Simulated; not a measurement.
# P2W (001): surface energy and levels, part 3 of 4

The task, for P2W: relax the bulk, then compute energy, relaxation and work function or band edges of the (001) face.

DFT PBEsol, scalar-relativistic, plane waves, PAW. Earlier steps stand in the parts before.

### Step 5. Changed: ecutwfc 450 eV, occupations.method cold, occupations.width 0.2, lower_state_search off

The input, input.yaml:

```yaml
crystal:
  lattice:
    - [3.147202458, 0.0, 0.0]
    - [-1.573601229, 4.2282263011, 0.0]
    - [1.573601229, -0.5906006462, 6.5018871276]
  atoms:
    - { symbol: P, position: [0.8614359386, 0.747478511, 0.0246066338] }
    - { symbol: P, position: [0.1385640614, 0.252521489, 0.9753933662] }
    - { symbol: P, position: [0.3987718384, 0.1969597689, 0.3994160922] }
    - { symbol: P, position: [0.6012281616, 0.8030402311, 0.6005839078] }
    - { symbol: W, position: [0.1575989079, 0.6090089161, 0.2938111002] }
    - { symbol: W, position: [0.8424010921, 0.3909910839, 0.7061888998] }
basis:
  ecutwfc: "450 eV"
kpoints:
  mp_grid: { grid: [12, 8, 6] }
hamiltonian:
  xc: pbesol
scf:
  occupations: { method: cold, width: 0.2 }
  lower_state_search: "off"
output:
  forces: true
  eigenvalues: true
  stress: true
```

Run with:

```console
dft run input.yaml --threads 2 --pin off --max-ram 5632MiB --backend cpu --events-out ev --progress --plain --runs-dir out
```

The log of the run (excerpt; [...] marks lines left out):

```text
Warning: crystal.symmetry: narrowed to the stabiliser of the k-point mesh — unitary ops 4 → 2; excluded 2 operations that carry a point of the 12×8×6 mesh (shift [0, 0, 0]) off the mesh (the run samples exactly the mesh kpoints.mp_grid names, as under crystal.symmetry.detect: false, and [...]
Warning: RAYON_NUM_THREADS=2 ignored (pool sized by the plan → 2); use --threads N
[...]
Pseudopotentials: kind: paw
Pseudopotential: P, paw, valence charge 5, recommended cutoff 420 eV (normal), P.paw
Pseudopotential: W, paw, valence charge 14, recommended cutoff 420 eV (normal), W.paw
[...]
Fermi energy:    15.860604 eV
[...]
--- Forces (eV/Å), atoms counted from 1 ---
  atom   1  P      0.00414978    -0.00346493     0.00033833
  atom   2  P     -0.00414978     0.00346493    -0.00033833
  atom   3  P      0.00096625    -0.00232345    -0.00046394
  atom   4  P     -0.00096625     0.00232345     0.00046394
  atom   5  W     -0.00872537    -0.00076142    -0.01272342
  atom   6  W      0.00872537     0.00076142     0.01272342
[...]
--- Stress (GPa, compression-positive) ---
       -0.091711       0.006464      -0.000104
        0.006464      -0.006327      -0.045216
       -0.000104      -0.045216       0.000798
  P = ⅓ Tr σ = -0.0324 GPa (-0.324 kbar)
--- Band table (eV; the first three rows and the last of 292) ---
[...]
```

Run time: 22 s. Hardware: 2 threads of Arm Neoverse V1, shared host; peak memory 0.79 GiB.

| run | ending | energy change | pressure (GPa) | gap (eV) | force (eV/Å) | cycles | time |
| --- | --- | --- | --- | --- | --- | --- | --- |
| step 4 | converged | 0 | 0.0 | 0.00 | 0.02 | 7 | 21 s |
| variant | converged | 0.0 meV/atom (σ→0) | 0.0 | 0.00 | 0.02 | 7 | 22 s |

Changing the cutoff, smearing and search for lower states leaves the energy as it was (0.0 meV/atom).

The bulk reference has the slab's in-plane cell, mesh and smearing. Its energy with the smearing taken to zero: -3912.6971 eV/atom.

### Step 6. Cutting the (001) slab

Miller indices refer to the conventional cell of the relaxed bulk, C2/m (No. 12): a = 8.456 Å, b = 3.147 Å, c = 7.450 Å, α = 90.00°, β = 119.23°, γ = 90.00°.

Cut from the relaxed bulk: a (001) slab, 12.7 Å thick as cut, with 15 Å of vacuum; its outer planes are P (top) and P (bottom).

The slab as cut. Layers, bottom to top:

```
plane  atoms per cell  height over the lowest (Å)
    1               P                        0.00
    2               W                        1.75
    3               P                        2.44
    4               P                        3.74
    5               W                        4.43
    6              P2                        6.34
    7               W                        8.25
    8               P                        8.94
    9               P                       10.25
   10               W                       10.93
   11               P                       12.68
```

### Step 7. The slab as cut, atoms at the bulk's places

A dipole layer in the vacuum cancels the field that periodic copies would set up if the slab's two faces differ.

The input, input.yaml:

```yaml
crystal:
  lattice:
    - [3.147202458, 0.0, 0.0]
    - [-1.573601229, 4.2282263011, 0.0]
    - [0.0, 0.0, 27.6837951447]
  atoms:
    - { symbol: P, position: [0.3021804863, 0.6043609726, 0.2709166124] }
    - { symbol: W, position: [0.7141443853, 0.4282887707, 0.3341426639] }
    - { symbol: P, position: [0.0007443342, 0.0014886684, 0.3589453231] }
    - { symbol: P, position: [0.2897349575, 0.5794699151, 0.4061921122] }
    - { symbol: W, position: [0.5763349064, 0.1526698128, 0.4309947715] }
    - { symbol: P, position: [0.9882988055, 0.9765976109, 0.4942208229] }
    - { symbol: P, position: [0.7323402502, 0.4646805004, 0.5057791771] }
    - { symbol: W, position: [0.1443041493, 0.2886082985, 0.5690052285] }
    - { symbol: P, position: [0.4309040981, 0.8618081963, 0.5938078878] }
    - { symbol: P, position: [0.7198947215, 0.4397894429, 0.6410546769] }
    - { symbol: W, position: [0.0064946703, 0.0129893406, 0.6658573361] }
    - { symbol: P, position: [0.4184585694, 0.8369171387, 0.7290833876] }
basis:
  ecutwfc: 420
kpoints:
  mp_grid: { grid: [12, 8, 1] }
hamiltonian:
  xc: pbesol
scf:
  occupations: { method: gaussian, width: 0.1 }
output:
  forces: true
  eigenvalues: true
  write_density: true
  write_potential: true
  elf: true
  volumetric_format: npy
efield:
  axis: 3
  dipole_correction: true
  ramp_width: 0.04
```

Run with:

```console
dft run input.yaml --threads 2 --pin off --max-ram 5632MiB --backend cpu --events-out ev --progress --plain --runs-dir out
```

The log of the run (excerpt; [...] marks lines left out):

```text
Warning: crystal.symmetry: narrowed to the stabiliser of the k-point mesh — unitary ops 2 → 1; excluded 1 operation that carries a point of the 12×8×1 mesh (shift [0, 0, 0]) off the mesh (the run samples exactly the mesh kpoints.mp_grid names, as under crystal.symmetry.detect: false, and [...]
Warning: RAYON_NUM_THREADS=2 ignored (pool sized by the plan → 2); use --threads N
[...]
Pseudopotentials: kind: paw
Pseudopotential: P, paw, valence charge 5, recommended cutoff 420 eV (normal), P.paw
Pseudopotential: W, paw, valence charge 14, recommended cutoff 420 eV (normal), W.paw
Functional definition: PBEsol
[...]
Crystal: 12 atoms, lattice volume = 368.391 Å³
[...]
WARN: The output density's exchange-correlation potential varies sharply where the density is thin. Do not read a vacuum level from v_tot or v_xc, or from such a field of the output density. On a cell that repeats whose density bears no net charge and no dipole along the vacuum's axis use [...]
Fermi energy:    4.340139 eV
Dipole field:    D = 0.000013 V/Å  (p = 0.000027 e·Å, saw-weighted, corrected)
Work function:   Φ+ = 5.7307 eV   Φ− = 5.7310 eV
Levels:          The Fermi level and band energies are counted from a zero that moves with the ramp; work functions are not
[...]
--- Forces (eV/Å), atoms counted from 1 ---
  atom   1  P      0.00095113     0.03788559     0.96433033
  atom   2  W     -0.00107707     0.64659228    -0.19255441
  atom   3  P     -0.00127142    -0.27633271    -0.36330020
  atom   4  P     -0.00032565    -0.12714229    -0.48192662
  atom   5  W      0.00186513    -0.27717811     0.16882566
  atom   6  P     -0.00117147     0.05830326    -0.16887836
  atom   7  P      0.00117192    -0.05830256     0.16887841
  atom   8  W     -0.00186541     0.27717944    -0.16882243
[...]
--- Band table (eV; the first three rows and the last of 50) ---
[...]
```

It took 87 s on 2 threads of Arm Neoverse V1, shared host; peak memory 1.1 GiB.

From the log: work function 5.73 eV.

The maps below are laid out on this run's own conventional cell (a, b, c = 8.456, 3.147, 27.684 Å).

Density in a lattice plane of the grid's cell (edges 8.46 and 27.68 Å, at 0.000 of the third edge), which holds P and W.

Ten even steps from '0' (0.00 e/Å³) to '9' (5.13 e/Å³):
```
00000000
00000000
00000000
00000000
00010000
10000000
90000101
02011000
08100000
00000001
00002500
00010100
00000281
00100010
00110000
00000000
00000000
00000000
00000000
00000000
```
Columns run along the first of these edges and rows up along the second, over one cell in 8 and 20 even steps from the bottom left corner. Atoms in the plane (fractional): P at (0.30, 0.27), W at (0.71, 0.33), P at (0.00, 0.36), P at (0.29, 0.41), W at (0.58, 0.43), P at (0.99, 0.49), P at (0.73, 0.51), W at (0.14, 0.57), P at (0.43, 0.59), P at (0.72, 0.64), W at (0.01, 0.67), P at (0.42, 0.73).

ELF in the same plane.

Values, 12 rows by 6 columns:
```
0.00 0.00 0.00 0.00 0.00 0.00
0.00 0.00 0.09 0.04 0.00 0.00
0.14 0.04 0.97 0.84 0.02 0.07
0.03 0.22 0.11 0.36 0.80 0.67
0.23 0.61 0.91 0.66 0.42 0.07
0.00 0.18 0.08 0.20 0.41 0.90
0.41 0.65 0.46 0.55 0.40 0.10
0.61 0.39 0.25 0.21 0.58 0.25
0.01 0.66 0.97 0.38 0.13 0.10
0.00 0.01 0.11 0.00 0.00 0.00
0.00 0.00 0.00 0.00 0.00 0.00
0.00 0.00 0.00 0.00 0.00 0.00
```
Columns run along the first of these edges and rows up along the second, over one cell in 6 and 12 even steps from the bottom left corner. Atoms in the plane (fractional): P at (0.30, 0.27), W at (0.71, 0.33), P at (0.00, 0.36), P at (0.29, 0.41), W at (0.58, 0.43), P at (0.99, 0.49), P at (0.73, 0.51), W at (0.14, 0.57), P at (0.43, 0.59), P at (0.72, 0.64), W at (0.01, 0.67), P at (0.42, 0.73).

Both are smooth fields of the valence electrons: close to the nuclei they are not physical.

Maxima of ELF outside the ion cores: 0.98 beside P, off the lines to its neighbours, 1.0 Å from P; 0.92 in the shell around P, 0.8 Å from P; 0.91 on the P–W line, 0.8 Å from P.

### Step 8. Changing settings: occupations.method tetrahedron, preconditioner kerker, width left out

input.yaml: that of step 7 with these lines changed.

```diff
@@ -25,3 +25,4 @@
 scf:
-  occupations: { method: gaussian, width: 0.1 }
+  occupations: { method: tetrahedron }
+  mixing: { preconditioner: kerker }
 output:
@@ -29,6 +30,2 @@
   eigenvalues: true
-  write_density: true
-  write_potential: true
-  elf: true
-  volumetric_format: npy
 efield:
```

Run with:

```console
dft run input.yaml --threads 2 --pin off --max-ram 5632MiB --backend cpu --events-out ev --progress --plain --runs-dir out
```

The log of the run (excerpt; [...] marks lines left out):

```text
Warning: output.forces, output.stress, relax.cell or npt_langevin: where a Kohn–Sham band that disperses or a degenerate level is filled in part under the method tetrahedron, the forces or the stress that this run publishes need not agree with its energy (scf.occupations.method in the [...]
Warning: crystal.symmetry: narrowed to the stabiliser of the k-point mesh — unitary ops 2 → 1; excluded 1 operation that carries a point of the 12×8×1 mesh (shift [0, 0, 0]) off the mesh (the run samples exactly the mesh kpoints.mp_grid names, as under crystal.symmetry.detect: false, and [...]
Warning: RAYON_NUM_THREADS=2 ignored (pool sized by the plan → 2); use --threads N
[...]
Pseudopotentials: kind: paw
[...]
Fermi energy:    4.341529 eV
Dipole field:    D = 0.000032 V/Å  (p = 0.000065 e·Å, saw-weighted, corrected)
Work function:   Φ+ = 5.7310 eV   Φ− = 5.7319 eV
Levels:          The Fermi level and band energies are counted from a zero that moves with the ramp; work functions are not
[...]
--- Forces (eV/Å), atoms counted from 1 ---
  atom   1  P     -0.00412566     0.03335531     0.96193983
  atom   2  W      0.00185435     0.65552317    -0.17312123
  atom   3  P      0.00051324    -0.27376407    -0.37526162
  atom   4  P     -0.00060975    -0.12429280    -0.49549686
  atom   5  W      0.00110361    -0.27496011     0.19411914
  atom   6  P     -0.00184315     0.07336908    -0.17055112
  atom   7  P      0.00184317    -0.07336889     0.17053873
  atom   8  W     -0.00110366     0.27496872    -0.19410504
[...]
--- Band table (eV; the first three rows and the last of 50) ---
[...]
```

Wall time 1.8 min (2 threads of Arm Neoverse V1, shared host); peak memory 1 GiB.

| run | ending | energy change | gap (eV) | force (eV/Å) | cycles | time |
| --- | --- | --- | --- | --- | --- | --- |
| step 7 | converged | 0 | 0.00 | 0.97 | 8 | 87 s |
| variant | converged | 0.0 meV/atom (σ→0) | 0.00 | 0.96 | 25 | 1.8 min |

Changing the smearing and mixing hardly moves the energy: 0.0 meV/atom.

(Part 3 of 4 ends here.)
